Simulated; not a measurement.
# CH₄F₂MoO₂S: a few steps of dynamics

What does CH₄F₂MoO₂S do in its first 50 fs with a Langevin thermostat, with the temperature set to 1500 K?

Program: an electronic-structure code, Gaussian basis. Level of theory: r2SCAN/def2-SVP with D3(BJ) with three-body dispersion. These are calculated values, not measurements.

## (1) The geometry

An earlier PBE0-D4 in a triple-zeta def2 set relaxation fixed the geometry. Mo takes the def2 core potential; no spin-orbit term is included.

SMILES `C[O][Mo]([OH])([F])([F])=[S]`, 11 atoms, charge 0, spin multiplicity 1.

Atoms are counted from 1 here; the program's logs count them from 0.

Bond lengths: C1–O2 1.400 Å, C1–H8 1.094 Å, C1–H9 1.096 Å, C1–H10 1.092 Å, O2–Mo3 1.850 Å, Mo3–O4 1.862 Å, Mo3–F5 1.874 Å, Mo3–F6 1.851 Å, Mo3–S7 2.083 Å, O4–H11 0.962 Å. Angles: O2–C1–H8 109.6°, O2–C1–H9 109.5°, O2–C1–H10 109.0°, H8–C1–H9 109.1°, H8–C1–H10 109.7°, H9–C1–H10 109.9°, C1–O2–Mo3 133.9°, O2–Mo3–O4 89.2°, O2–Mo3–F5 83.6°, O2–Mo3–F6 150.8°, O2–Mo3–S7 101.9°, O4–Mo3–F5 145.6°, O4–Mo3–F6 87.2°, O4–Mo3–S7 109.1°, F5–Mo3–F6 83.2°, F5–Mo3–S7 105.3°, F6–Mo3–S7 106.6°, Mo3–O4–H11 122.3°.

## (2) The run

Input file in.yaml:

```yaml
crystal:
  periodic: [false, false, false]
  atoms:
    - {symbol: C, position_ang: [0.905702, -1.386498, -0.805572]}
    - {symbol: O, position_ang: [-0.063627, -0.744696, -0.025864]}
    - {symbol: Mo, position_ang: [-0.469290, 1.027555, 0.315010]}
    - {symbol: O, position_ang: [-1.821473, 0.469378, 1.467070]}
    - {symbol: F, position_ang: [0.035711, 1.269397, -1.473012]}
    - {symbol: F, position_ang: [-1.487370, 2.541772, 0.001693]}
    - {symbol: S, position_ang: [1.175814, 1.636987, 1.437878]}
    - {symbol: H, position_ang: [0.995192, -0.878663, -1.770868]}
    - {symbol: H, position_ang: [1.872216, -1.350996, -0.290801]}
    - {symbol: H, position_ang: [0.605705, -2.424395, -0.962165]}
    - {symbol: H, position_ang: [-1.683081, -0.216740, 2.127329]}
basis:
  gaussian: {orbitals: def2-SVP}
hamiltonian: {xc: {name: r2SCAN}, dispersion: d3bjatm}
md: {timestep: 1 fs, n_steps: 50, ensemble: nvt_langevin, temperature: 1500, initial_velocities: maxwell_boltzmann, friction: 0.01, seed: 989}
```

Started as:

```sh
dft run in.yaml --threads 4 --pin off --events-out ev --progress --plain --max-ram 11315MiB
```

The program printed (excerpt; [...] marks lines left out):

```text
Functional definition: r2SCAN
  name "r2SCAN"
  cite "Furness, Kaplan, Ning, Perdew & Sun, J. Phys. Chem. Lett. 11, 8208 (2020) doi:10.1021/acs.jpclett.0c02405"
  cite "Furness, Kaplan, Ning, Perdew & Sun, J. Phys. Chem. Lett. 11, 9248 (2020) doi:10.1021/acs.jpclett.0c03077"
  parent r2scan
[...]
1480 factors; their error is unknown
[...]
mean field -23310.40920176 eV, -856.6417378017 hartree, gradient 2.1e-5 eV, S^2 0.000000; 0 other end points of the search recorded, 0 dependent functions left out
[...]
reference -23310.40922678 eV, -856.6417387215 hartree; 37, 37 occupied and 102, 102 virtual orbitals, 1480 factors
md step     0: t =     0.00 fs  T =  1363.6 K  F+E_penalty+E_count = -23310.49634766 eV  E_kin = 1.938900 eV  (36 SCF iters)
[...]
md step    12: t =    12.00 fs  T =  1069.0 K  F+E_penalty+E_count = -23310.09197876 eV  E_kin = 1.520010 eV  (39 SCF iters, 15 dispersion substeps)
[...]
md step    24: t =    24.00 fs  T =   938.8 K  F+E_penalty+E_count = -23309.80821797 eV  E_kin = 1.334851 eV  (39 SCF iters, 15 dispersion substeps)
[...]
md step    36: t =    36.00 fs  T =  1007.0 K  F+E_penalty+E_count = -23309.65959880 eV  E_kin = 1.431843 eV  (39 SCF iters, 15 dispersion substeps)
[...]
md step    48: t =    48.00 fs  T =  1288.0 K  F+E_penalty+E_count = -23309.53229317 eV  E_kin = 1.831417 eV  (37 SCF iters, 15 dispersion substeps)
[...]
md step    49: t =    49.00 fs  T =  1145.5 K  F+E_penalty+E_count = -23309.27653065 eV  E_kin = 1.628773 eV  (38 SCF iters, 15 dispersion substeps)
[...]
md step    50: t =    50.00 fs  T =  1020.1 K  F+E_penalty+E_count = -23309.01070861 eV  E_kin = 1.450457 eV  (39 SCF iters, 15 dispersion substeps)
Total energy: -23309.01073326 eV, -856.5903450323 hartree
Atom 0 at     0.874442    -1.414744    -0.765909 Å, force     2.451406     6.576984    -1.328103 eV/Å
Atom 1 at    -0.149947    -0.589433    -0.151112 Å, force     1.456238    -3.520796    -0.434475 eV/Å
Atom 2 at    -0.417949     1.115085     0.312329 Å, force    -1.568310     0.333832    -1.151857 eV/Å
Atom 3 at    -1.689721     0.406273     1.370346 Å, force    -1.960340     1.900782    -1.418228 eV/Å
Atom 4 at     0.417903     1.497988    -1.297858 Å, force     0.584746     0.441311    -0.798332 eV/Å
Atom 5 at    -1.740961     2.337620    -0.212435 Å, force     0.424683     0.401788     0.121817 eV/Å
Atom 6 at     0.994120     1.444915     1.759931 Å, force     1.885175     1.023251     1.316345 eV/Å
Atom 7 at     1.072032    -0.626342    -1.724434 Å, force    -0.328167    -2.973683     1.447360 eV/Å
Atom 8 at     1.939596    -1.275450    -0.259008 Å, force    -2.216269    -0.707472    -0.238294 eV/Å
Atom 9 at     0.533219    -2.402482    -0.917755 Å, force    -0.479577    -1.340393    -0.431147 eV/Å
Atom 10 at    -1.768947    -0.110413     2.112304 Å, force    -0.249584    -2.135603     2.914912 eV/Å
Dipole moment:     0.244527    -0.792071     0.274327 e Å
```

Run time: 1.8 min. Hardware: 4 threads of Intel Xeon 6975P-C, shared host; peak memory 0.61 GiB.

## (3) Frames and traces

One row in 4; energies are counted from the first frame:

| time (fs) | T (K) | potential (meV) | C1–H8 (Å) |
| --- | --- | --- | --- |
| 0.0 | 1364 | 0.0 | 1.094 |
| 4.0 | 937 | 690.1 | 1.122 |
| 8.0 | 812 | 721.9 | 1.145 |
| 12.0 | 1069 | 404.4 | 1.047 |
| 16.0 | 655 | 1110.9 | 1.219 |
| 20.0 | 669 | 995.0 | 1.092 |
| 24.0 | 939 | 688.1 | 1.090 |
| 28.0 | 742 | 1310.2 | 1.305 |
| 32.0 | 869 | 1024.6 | 1.080 |
| 36.0 | 1007 | 836.7 | 1.083 |
| 40.0 | 872 | 1226.8 | 1.284 |
| 44.0 | 1117 | 919.7 | 1.069 |
| 48.0 | 1288 | 964.1 | 1.126 |

Positions (Å) and forces (eV/Å) at 50.0 fs:

```xyz
11

C     0.874   -1.415   -0.766    2.451    6.577   -1.328
O    -0.150   -0.589   -0.151    1.456   -3.521   -0.434
Mo   -0.418    1.115    0.312   -1.568    0.334   -1.152
O    -1.690    0.406    1.370   -1.960    1.901   -1.418
F     0.418    1.498   -1.298    0.585    0.441   -0.798
F    -1.741    2.338   -0.212    0.425    0.402    0.122
S     0.994    1.445    1.760    1.885    1.023    1.316
H     1.072   -0.626   -1.724   -0.328   -2.974    1.447
H     1.940   -1.275   -0.259   -2.216   -0.707   -0.238
H     0.533   -2.402   -0.918   -0.480   -1.340   -0.431
H    -1.769   -0.110    2.112   -0.250   -2.136    2.915
```

## (4) Summary of results

| quantity | value |
| --- | --- |
| length | 50 steps of 1.0 fs |
| temperature, first and last frame | 1364, 1020 K |
| temperature, second half | mean 922 K, from 634 to 1288 K |
| swing of the potential | 1486 meV |
| range of C1–H8 | 0.979 to 1.305 Å |

**Reading.** The temperature starts at 1364 K and ranges from 634 to 1364 K; in so small a system it swings widely. C1–H8 swings most, by 0.33 Å; no bond breaks. A run of 50 fs gives no averages.
